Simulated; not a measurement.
A first try at a convergence test of the plane-wave cutoff of YCu2S2, space group P-3m1, using the program, Python API.

`ycu2s2.py`
```python
"""Convergence of YCu2S2 with the plane-wave cutoff."""

import dft
from pymatgen.core import Lattice, Structure
from pymatgen.io.ase import AseAtomsAdaptor


def main() -> None:
    pmg_structure = Structure(
        Lattice([(3.9274, 0.0, 0.0), (-1.9637, 3.40123, 0.0), (0.0, 0.0, 6.41411)]),
        ["Y", "Cu", "Cu", "S", "S"],
        [
            (0.0, 0.0, 0.0),
            (2 / 3, 1 / 3, 0.65836),
            (1 / 3, 2 / 3, 0.34164),
            (2 / 3, 1 / 3, 0.26739),
            (1 / 3, 2 / 3, 0.73261),
        ],
    )
    cell = dft.Crystal.from_ase(AseAtomsAdaptor.get_atoms(pmg_structure))

    setup = cell.calculation()
    setup = setup.functional(dft.Functional.PBE)
    setup = setup.kpoints(mesh=(7, 7, 4), center="gamma")
    setup = setup.occupations("Marzari-Vanderbilt")
    setup = setup.relax()
    setup = setup.elastic("clamped_ion")

    rows = []
    for value in [300, 400, 500, 600, 700]:
        r = setup.basis(value).run().report
        rows.append((value, r["free_energy_ev"] / len(r["lattice"]["sites"]), r["n_iterations"], r["n_pw"]))

    print(" cutoff (eV)   F/atom (eV)    iterations   plane waves")
    for row in rows:
        print(f"{str(row[0]):>12s}  {row[1]:12.5f}  {row[2]:12d}  {row[3]:12d}")

    # the last row is the reference
    for row in rows[:-1]:
        shift = 1000 * (row[1] - rows[-1][1])
        print(f"{row[0]}: {shift:+.2f} meV/atom" + ("  (within 1 meV)" if abs(shift) < 1 else ""))


if __name__ == "__main__":
    main()
```

Output of `python ycu2s2.py`:
```text
Traceback (most recent call last):
  File "ycu2s2.py", line 45, in <module>
    main()
    ~~~~^^
  File "ycu2s2.py", line 27, in main
    setup = setup.elastic("clamped_ion")
  ...
dft.errors.InputError: .elastic: this is already a relax run, and a run has one kind. Branch from the calculation before .relax(…) to get a elastic run with the same settings
```
(Library frames cut from the traceback.)

What is wrong, and how is it mended?

The fault: two kinds of run are asked of one calculation. Mended:

```diff
--- before
+++ after
@@ -25,4 +25,2 @@
     setup = setup.occupations("Marzari-Vanderbilt")
-    setup = setup.relax()
-    setup = setup.elastic("clamped_ion")
```

The mended script runs so:

```console
$ python ycu2s2.py
DeckWarning: basis.ecutwfc = 300 eV is below the records' recommended 420 eV, and the density's cutoff is lower with it unless basis.ecutrho_ratio is high enough to keep the records' density cutoff: compare with a run at a higher cutoff
DeckWarning: basis.ecutwfc = 400 eV is below the records' recommended 420 eV, and the density's cutoff is lower with it unless basis.ecutrho_ratio is high enough to keep the records' density cutoff: compare with a run at a higher cutoff
 cutoff (eV)   F/atom (eV)    iterations   plane waves
         300   -3781.33661             9          1015
         400   -3781.44251             8          1545
         500   -3781.44422             8          2177
         600   -3781.44457             8          2875
         700   -3781.44464             8          3657
300: +108.03 meV/atom
400: +2.13 meV/atom
500: +0.42 meV/atom  (within 1 meV)
600: +0.06 meV/atom  (within 1 meV)
```
(Warnings from the package without file and line.)

Reading the output:
- No spin polarisation was allowed.
- For a metal this k-point mesh is coarse: on a finer one energies can move by several to tens of meV an atom and pressures by half a GPa or more, differences at one mesh by less.
- The structure comes from a database of computed cells and needn't be a stable or known phase.
- Shifts are counted from the last row, which is itself no proven limit.
- Timing: 18 s on 1 thread of Intel(R) Xeon(R) Platinum 8488C (Sapphire Rapids), with other jobs on the host, peak memory 0.63 GiB.
